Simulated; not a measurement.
# TiSi2: a test of stability by relaxation, part 2 of 3

The task, for TiSi2: disturb the structure and relax it again.

DFT PBEsol, scalar-relativistic, plane waves, PAW. The steps go on from the part before.

### Step 6. The undisturbed cell

File input.yaml:

```yaml
crystal:
  lattice:
    - [2.9340735398, 0.0, 0.0]
    - [0.0, 3.3886705154, 0.0]
    - [0.0, 0.0, 8.3349370674]
  atoms:
    - { symbol: Ti, position: [0.5, 0.5, 0.5] }
    - { symbol: Ti, position: [0.0, 0.0, 0.0] }
    - { symbol: Si, position: [0.5, 0.5, 0.8303789159] }
    - { symbol: Si, position: [0.0, 0.0, 0.3303789159] }
    - { symbol: Si, position: [0.0, 0.0, 0.6696210841] }
    - { symbol: Si, position: [0.5, 0.5, 0.1696210841] }
basis:
  ecutwfc: 420
kpoints:
  mp_grid: { grid: [12, 10, 4] }
hamiltonian:
  xc: pbesol
scf:
  occupations: { method: gaussian, width: 0.15 }
output:
  forces: true
  stress: true
  eigenvalues: true
```

Started as:

```bash
$ dft run input.yaml --threads 2 --pin off --max-ram 5120MiB --backend cpu --events-out ev --progress --plain --runs-dir out
```

Standard output:

```text
Warning: RAYON_NUM_THREADS=2 ignored (pool sized by the plan → 2); use --threads N
Engine: dft, x86_64-unknown-linux-gnu
Pseudopotentials: kind: paw
Pseudopotential: Ti, paw, valence charge 12, recommended cutoff 420 eV (normal), Ti.paw
Pseudopotential: Si, paw, valence charge 4, recommended cutoff 420 eV (normal), Si.paw
Functional definition: PBEsol
  exchange = pbesol_x
  correlation = pbesol_c
Crystal: 6 atoms, lattice volume = 82.871 Å³
Basis set: ecut = 420 eV, 1625 PW (Γ), exchange–correlation on 40×48×120 points (8 copies of the dense FFT grid, shifted against one another)
Bands: 26, of which v1, the nominal top of the filled ones, is band 20 counted from 1 (19 counted from 0)
Symmetry: 16 space group operations
Space group: Immm (ITA 71), of the structure as read, at distance tolerance 4.4e-5 Å
k-points: 126 of 480
Non-local potential: Ti, projectors of the file, l = 0: 3, l = 1: 2, l = 2: 3, l = 3: 1
Non-local potential: Si, projectors of the file, l = 0: 2, l = 1: 2, l = 2: 2
PAW form: soft (Blöchl's): semilocal exchange-correlation on the pseudo side does not see the compensation charge
PAW frozen core: Ti, regenerated for the run's functional, and the local potential with it (the file was generated under x = pbe(κ = 0.804, μ = 0.2195149727645171), c = pbe(β = 0.06672455060314922))
PAW frozen core: Si, regenerated for the run's functional, and the local potential with it (the file was generated under x = pbe(κ = 0.804, μ = 0.2195149727645171), c = pbe(β = 0.06672455060314922))
PAW one-centre angular grid: Ti, 590 points (default); XC on 64 Gauss nodes
PAW one-centre angular grid: Si, 110 points (default); XC on 64 Gauss nodes
Initial density: superposition of atomic densities (neutral atoms: chi_scale 0, normalization atom), corrected by the library's trained network
Initial wavefunctions: pseudopotential atomic-orbital guess
Functional: x = pbesol(κ = 0.804, μ = 0.12345679012345678), c = pbesol(β = 0.046)
SCF iter   1: F=—  HF=-7436.810966 eV  |F-HF|=—  |Δ(HF+E_count)|=         —  Δρ=5.41e-3  dr2=2.83e-2  ethr=1.77e-3  ⟨swp⟩=6.0  Hψ=15854  notcnv=0
preconditioner: auto → Kerker (q_TF=auto, 2.416 Å⁻¹)  [metal: Δε(μ)=0.003 eV  Ē_g=6.267 eV  σ=0.150 eV  W_gap=0.01  n_scr=22 (ndim 8)  ℏωp=20.0 eV  f_vac=0.000  D(μ)=2.58/eV (n_scr^D=18)]
SCF iter   2: F=—  HF=-7436.804994 eV  |F-HF|=—  |Δ(HF+E_count)|=   5.97e-3  Δρ=3.06e-3  dr2=1.02e-2  ethr=7.07e-5  ⟨swp⟩=1.0  Hψ=4286  notcnv=0
SCF iter   3: F=—  HF=-7436.802128 eV  |F-HF|=—  |Δ(HF+E_count)|=   2.87e-3  Δρ=3.40e-4  dr2=1.15e-4  ethr=2.54e-5  ⟨swp⟩=2.4  Hψ=4839  notcnv=0
SCF iter   4: F=—  HF=-7436.802092 eV  |F-HF|=—  |Δ(HF+E_count)|=   3.54e-5  Δρ=8.07e-5  dr2=2.67e-6  ethr=2.88e-7  ⟨swp⟩=2.3  Hψ=4943  notcnv=0
SCF iter   5: F=—  HF=-7436.801997 eV  |F-HF|=—  |Δ(HF+E_count)|=   9.55e-5  Δρ=1.45e-5  dr2=2.02e-7  ethr=6.67e-9  ⟨swp⟩=2.5  Hψ=5011  notcnv=0
SCF iter   6: F=-7436.801997 eV  HF=-7436.801997 eV  |F-HF|=3.79e-9  |Δ(HF+E_count)|=   2.56e-8  Δρ=2.90e-6  dr2=6.38e-9  ethr=2.50e-10  ⟨swp⟩=6.9  Hψ=13126  notcnv=0
SCF 1 converged in 6 iterations: F = -7436.801997 eV  dr2 = 6.38e-9
SCF converged after 6 iterations
Free energy (F): -7436.801997 eV
Harris-Foulkes:  -7436.801997 eV  (|F-HF|=3.79e-9)
Internal energy: -7436.772139 eV  (E = F + TS)
E sigma→0 (E₀):  -7436.787068 eV
Entropy (-TS):   -0.029858 eV (-4.976 meV/atom)
Fermi energy:    12.682335 eV
--- Per-component energies (eV) ---
  E_band       = -205.074621
  E_kinetic    = 720.624064
  E_local      = -2025.535462  (includes V_loc(G=0)·N_el)
  E_nonlocal   = 119.317551
  E_hartree    = 886.638510
  E_xc         = -421.019661
  E_vxc        = -442.034936  (∫ρ·V_xc dr)
  E_paw        = -4040.205845  (= ΣΔE_a)
  E_vpaw       = -350.720450  (= ΣTr[D̂ρ^β])
  E_aug_tail   = 0.000268  (compensation charges beyond the density's cutoff)
  E_ewald      = -2676.996575
  E_core_change = 0.405011  (= ΣΔE_core)
  E_smearing   = -0.029858  (= −TS)
  E_closure    = 0.000000  (closes the sum)
  Σ components = -7436.801997   (vs F -7436.801997, Δ=0.00e0)
--- Forces (eV/Å), atoms counted from 1 ---
  atom   1  Ti    -0.00000000     0.00000000    -0.00000000
  atom   2  Ti     0.00000000     0.00000000     0.00000000
  atom   3  Si    -0.00000000     0.00000000     0.02927373
  atom   4  Si    -0.00000000     0.00000000     0.02927373
  atom   5  Si     0.00000000     0.00000000    -0.02927373
  atom   6  Si     0.00000000     0.00000000    -0.02927373
  max |Σ_I F_I| component: 4.34e-19 eV/Å
--- Stress (GPa, compression-positive) ---
       -0.022569       0.000000      -0.000000
        0.000000      -0.063308      -0.000000
       -0.000000      -0.000000       0.087473
  P = ⅓ Tr σ = 0.0005 GPa (0.005 kbar)
--- Band table (eV; the first three rows and the last of 126) ---
  k-point 0: bands = ["-43.2165", "-43.2162", "-19.6815", "-19.6692", "-19.6448", "-19.6439", "-19.3852", "-19.3847", "-0.0064", "1.1951", "3.7589", "7.8483", "8.6450", "10.5638", "11.3859", "11.4701", "12.0354", "12.3225", "13.1889", "13.4061", "14.6956", "14.8612", "15.1308", "15.1559", "15.2156", "15.9478"]
  k-point 1: bands = ["-43.2165", "-43.2163", "-19.6797", "-19.6710", "-19.6446", "-19.6441", "-19.3851", "-19.3848", "0.1158", "0.9251", "4.2350", "6.6632", "9.8971", "10.6539", "11.2601", "11.4596", "11.9392", "12.1751", "13.5023", "13.5435", "14.2427", "14.6451", "15.1645", "15.2068", "15.2392", "15.2541"]
  k-point 2: bands = ["-43.2164", "-43.2164", "-19.6754", "-19.6754", "-19.6443", "-19.6443", "-19.3849", "-19.3849", "0.4596", "0.4596", "5.3151", "5.3151", "10.9089", "10.9089", "11.2877", "11.2877", "11.7575", "11.7575", "13.7868", "13.7868", "14.3220", "14.3220", "14.5202", "14.5202", "15.1855", "15.1855"]
  k-point 125: bands = ["-43.1698", "-43.1698", "-19.7307", "-19.7307", "-19.6984", "-19.6984", "-19.6159", "-19.6159", "5.6472", "5.6472", "7.3757", "7.3757", "7.4974", "7.4974", "7.6009", "7.6009", "10.6337", "10.6337", "11.4176", "11.4176", "11.9627", "11.9627", "13.7840", "13.7840", "15.8628", "15.8628"]
```

It took 4.5 s on 2 threads of Intel Xeon 6975P-C (Granite Rapids), shared host; peak memory 0.52 GiB.

The cell is repeated 2 times, 6 atoms in all. Reference values: F = -7436.8020 eV; pressure 0.00 GPa; largest force 0.029 eV/Å; gap on the mesh none (metal).

### Step 7. Breaking the symmetry

Cell sheared at random, sigma 0.1, atoms nudged by 0.01 Å. Displacements in the unstrained cell, with the mean shift removed:

```tsv
atom	ux (Å)	uy (Å)	uz (Å)
Ti1	0.017	-0.020	0.006
Ti2	-0.010	-0.003	0.005
Si3	-0.013	0.025	0.002
Si4	-0.002	-0.008	0.005
Si5	-0.001	0.001	-0.009
Si6	0.008	0.005	-0.009
```

Strain (xx, yy, zz, yz, xz, xy; engineering shear): (0.1261, -0.1307, 0.0046, -0.1283, 0.0993, 0.1425).

### Step 8. The disturbed cell, one point

File input.yaml:

```yaml
crystal:
  lattice:
    - [3.304093365, 0.209023261, 0.1456564236]
    - [0.2414087281, 2.9457072306, -0.2173377055]
    - [0.4137718797, -0.5345742789, 8.3733411386]
  atoms:
    - { symbol: Ti, position: [0.5058305349, 0.4940386824, 0.5006917514] }
    - { symbol: Ti, position: [-0.0033911672, -0.0008688547, 0.0006009933] }
    - { symbol: Si, position: [0.4954271167, 0.5073965178, 0.8306173441] }
    - { symbol: Si, position: [-0.0005152045, -0.0023565466, 0.3310217574] }
    - { symbol: Si, position: [-0.000178624, 0.0004028675, 0.668494807] }
    - { symbol: Si, position: [0.5028273441, 0.5013873336, 0.1685733467] }
basis:
  ecutwfc: 420
kpoints:
  mp_grid: { grid: [12, 10, 4] }
hamiltonian:
  xc: pbesol
scf:
  occupations: { method: gaussian, width: 0.15 }
output:
  forces: true
  stress: true
  eigenvalues: true
```

Started as:

```bash
$ dft run input.yaml --threads 2 --pin off --max-ram 5120MiB --backend cpu --events-out ev --progress --plain --runs-dir out
```

Standard output, shortened:

```text
Warning: RAYON_NUM_THREADS=2 ignored (pool sized by the plan → 2); use --threads N
[...]
[... 4 set-up lines as earlier in the session ...]
[...]
Crystal: 6 atoms, lattice volume = 80.475 Å³
[...]
  atom   3  Si     0.60640514    -0.60867673    -0.56386248
  atom   4  Si     0.60914146    -0.60839166    -0.50646373
  atom   5  Si    -0.39360207     0.40098856     0.50108924
  atom   6  Si    -0.59203696     0.56526374     0.54606818
[...]
--- Stress (GPa, compression-positive) ---
       16.521044     -16.234447     -16.635227
      -16.234447      13.373192      18.868088
      -16.635227      18.868089       8.953526
  P = ⅓ Tr σ = 12.9493 GPa (129.493 kbar)
--- Band table (eV; the first three rows and the last of 244) ---
[... band rows left out ...]
[...]
```

Wall time 12 s (2 threads of Intel Xeon 6975P-C (Granite Rapids), shared host); peak memory 0.66 GiB.

[end of part 2 of 3]
